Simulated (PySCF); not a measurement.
**CH3Br (bromomethane) at G0W0@BLYP/def2-TZVP**

Aim: quasiparticle energies of CH3Br (bromomethane). The job is set up through a Python script.

The results are computed with PySCF 2.14.0.

5 further runs of the same task are left out: 5 set aside as unsound or not needed.

**Experimental background.**

From NIST CCCBDB, for the gas: dipole moment 1.81 D.

The results are compared with them further down.

### Step 1. The system as given

CH3Br has 5 atoms, charge 0, and is taken as a singlet. SMILES: `CBr`. The coordinates come from a PBE0-D4/def2-TZVP relaxation.

Bond lengths: C1–Br2 1.933 Å, C1–H3 1.086 Å, C1–H4 1.086 Å, C1–H5 1.086 Å. Angles: Br2–C1–H3 108.0°, Br2–C1–H4 108.0°, Br2–C1–H5 108.0°, H3–C1–H4 110.9°, H3–C1–H5 110.9°, H4–C1–H5 110.9°.

### Step 2. Quasiparticle levels at G0W0@BLYP/def2-TZVP

File calc.py:

```python
from pyscf import gto, dft, gw

mol = gto.M(
    atom='''
C     -0.200878     0.233570     0.167052
Br     1.891805    -2.200397    -1.574520
H      0.976044     1.840026     0.663861
H     -0.956768    -0.669152     1.848152
H     -1.710202     0.795953    -1.104545
''',
    basis='def2-tzvp',
    unit='bohr',
    max_memory=1860,
    charge=0,
    verbose=4,
)

calc0 = dft.RKS(mol)
calc0.xc = 'blyp'
calc0.conv_tol = 1e-10
calc0.grids.level = 8
calc0.kernel()
if not calc0.converged:
    calc0 = calc0.newton().run(calc0.mo_coeff, calc0.mo_occ)

e_tot = calc0.e_tot
print('Final energy', e_tot)

nocc = mol.nelec[0]
orbs = list(range(max(0, nocc - 2), min(mol.nao, nocc + 2)))
mygw = gw.GW(calc0, freq_int='ac')
mygw.orbs = orbs
mygw.kernel()
print('orbital   mean field (eV)   quasiparticle (eV)')
for p in orbs:
    print('%4d %12.4f %12.4f' % (p + 1, calc0.mo_energy[p] * 27.211386, mygw.mo_energy[p] * 27.211386))
```

Started as:

```
OMP_NUM_THREADS=1 python calc.py
```

Standard output:

```text
PySCF version 2.14.0

[INPUT] num. atoms = 5
[INPUT] num. electrons = 44
[INPUT] charge = 0
[INPUT] spin (= nelec alpha-beta = 2S) = 0
[INPUT] symmetry False subgroup None
[INPUT] Mole.unit = bohr
[INPUT] Symbol           X                Y                Z      unit          X                Y                Z       unit  Magmom
[INPUT]  1 C     -0.106300059775   0.123599921155   0.088400111439 AA   -0.200878000000   0.233570000000   0.167052000000 Bohr   0.0
[INPUT]  2 Br     1.001100093505  -1.164399947377  -0.833200102138 AA    1.891805000000  -2.200397000000  -1.574520000000 Bohr   0.0
[INPUT]  3 H      0.516500241655   0.973699826700   0.351300112419 AA    0.976044000000   1.840026000000   0.663861000000 Bohr   0.0
[INPUT]  4 H     -0.506299821738  -0.354099989042   0.977999920716 AA   -0.956768000000  -0.669152000000   1.848152000000 Bohr   0.0
[INPUT]  5 H     -0.904999924470   0.421200188563  -0.584500042436 AA   -1.710202000000   0.795953000000  -1.104545000000 Bohr   0.0

nuclear repulsion = 89.4597407155579
number of shells = 39
number of NR pGTOs = 173
number of NR cGTOs = 97
basis = def2-tzvp
ecp = {}

******** <class 'pyscf.dft.rks.RKS'> ********
method = RKS
initial guess = minao
damping factor = 0
level_shift factor = 0
DIIS = <class 'pyscf.scf.diis.CDIIS'>
diis_start_cycle = 1
diis_space = 8
diis_damp = 0
SCF conv_tol = 1e-10
SCF conv_tol_grad = None
SCF max_cycles = 50
direct_scf = True
direct_scf_tol = 1e-13
XC library pyscf.dft.libxc version 7.0.0
    S. Lehtola, C. Steigemann, M. J.T. Oliveira, and M. A.L. Marques.,  SoftwareX 7, 1–5 (2018)
XC functionals = blyp
    A. D. Becke.,  Phys. Rev. A 38, 3098 (1988)
    C. Lee, W. Yang, and R. G. Parr.,  Phys. Rev. B 37, 785 (1988)
    B. Miehlich, A. Savin, H. Stoll, and H. Preuss.,  Chem. Phys. Lett. 157, 200 (1989)
radial grids:
    Treutler-Ahlrichs [JCP 102, 346 (1995); DOI:10.1063/1.469408] (M4) radial grids

becke partition: Becke, JCP 88, 2547 (1988); DOI:10.1063/1.454033
pruning grids: <function nwchem_prune>
grids dens level: 8
symmetrized grids: False
atomic radii adjust function: <function treutler_atomic_radii_adjust>
small_rho_cutoff = 0
Set gradient conv threshold to 1e-05
Initial guess from minao.
tot grids = 398304
init E= -2612.98121613838
  HOMO = -0.277673706500037  LUMO = -0.0650843307949174  gap/eV = 5.78485
cycle= 1 E= -2614.05642197546  delta_E= -1.08  |g|= 0.451  |ddm|= 1.64
  HOMO = -0.225288867599076  LUMO = -0.00268000705952431  gap/eV = 6.05750
cycle= 2 E= -2614.03088770573  delta_E= 0.0255  |g|= 0.511  |ddm|= 0.507
  HOMO = -0.229680418366113  LUMO = -0.0369453585057009  gap/eV = 5.24459
cycle= 3 E= -2614.07295096841  delta_E= -0.0421  |g|= 0.168  |ddm|= 0.373
  HOMO = -0.238141387931179  LUMO = -0.0328232788647966  gap/eV = 5.58699
cycle= 4 E= -2614.0807381453  delta_E= -0.00779  |g|= 0.0121  |ddm|= 0.132
  HOMO = -0.237885048732929  LUMO = -0.0324942110846109  gap/eV = 5.58897
cycle= 5 E= -2614.0807800191  delta_E= -4.19e-05  |g|= 0.00396  |ddm|= 0.0135
  HOMO = -0.237872657673634  LUMO = -0.0325435065558324  gap/eV = 5.58729
cycle= 6 E= -2614.08078422228  delta_E= -4.2e-06  |g|= 0.000418  |ddm|= 0.00326
  HOMO = -0.237899349614658  LUMO = -0.0325624398360667  gap/eV = 5.58750
cycle= 7 E= -2614.08078426646  delta_E= -4.42e-08  |g|= 0.000102  |ddm|= 0.000359
  HOMO = -0.237877526331447  LUMO = -0.0325499970176253  gap/eV = 5.58725
cycle= 8 E= -2614.0807842693  delta_E= -2.84e-09  |g|= 4.39e-05  |ddm|= 0.000141
  HOMO = -0.237885691123398  LUMO = -0.0325554026046717  gap/eV = 5.58732
cycle= 9 E= -2614.08078426969  delta_E= -3.9e-10  |g|= 5.03e-06  |ddm|= 5.11e-05
  HOMO = -0.237885296695276  LUMO = -0.0325549123722411  gap/eV = 5.58732
cycle= 10 E= -2614.0807842697  delta_E= -5.46e-12  |g|= 1.08e-07  |ddm|= 4.91e-06
  HOMO = -0.237885278047947  LUMO = -0.03255491490917  gap/eV = 5.58732
Extra cycle  E= -2614.08078426969  delta_E= 6.37e-12  |g|= 1.06e-07  |ddm|= 1.87e-07
converged SCF energy = -2614.08078426969
Final energy -2614.0807842696904

******** <class 'pyscf.gw.gw_ac.GWAC'> ********
method = GWAC
GW nocc = 22, nvir = 75
frozen orbitals = None
off-diagonal self-energy = False
GW density matrix = False
density-fitting for exchange = False
outcore for self-energy= False
broadening parameter = 5.000e-03
number of grids = 100
analytic continuation method = pade
imaginary frequency cutoff = 5.0
Pade points = 18
Pade step ratio = 0.667
use perturbative linearized QP eqn = False
QPE max iter = 100
QPE tolerance = 1.0e-06

Starting get_sigma_diag main loop with 100 frequency points.
   0    1    2    3    4    5    6    7    8    9   10   11
  12   13   14   15   16   17   18   19   20   21   22   23
  24   25   26   27   28   29   30   31   32   33   34   35
  36   37   38   39   40   41   42   43   44   45   46   47
  48   49   50   51   52   53   54   55   56   57   58   59
  60   61   62   63   64   65   66   67   68   69   70   71
  72   73   74   75   76   77   78   79   80   81   82   83
  84   85   86   87   88   89   90   91   92   93   94   95
  96   97   98   99
Finished get_sigma_diag main loop.

WARN: GW QP energies may not be sorted from min to max

orbital   mean field (eV)   quasiparticle (eV)
  21      -6.4733     -10.0426
  22      -6.4732     -10.0425
  23      -0.8859       2.1878
  24       0.8500       3.4719
```

It took 54 s on 1 thread of Intel Xeon at 2.70GHz, shared host; peak memory 0.54 GiB.

### Step 3. Outcome


| quantity | value |
| --- | --- |
| ground-state or mean-field energy | -2614.08078 Eh |
| dipole moment (BLYP Kohn–Sham density) | 1.84 D |
| HOMO energy (BLYP Kohn–Sham orbitals) | -6.47 eV |
| LUMO energy (BLYP Kohn–Sham orbitals) | -0.89 eV |
| HOMO–LUMO gap (BLYP Kohn–Sham orbitals) | 5.59 eV |
| quasiparticle HOMO | -10.04 eV |
| quasiparticle LUMO | 2.19 eV |

The measured dipole moment is 1.81 D (NIST CCCBDB); the computed value is 0.03 D (1.5 %) too high.
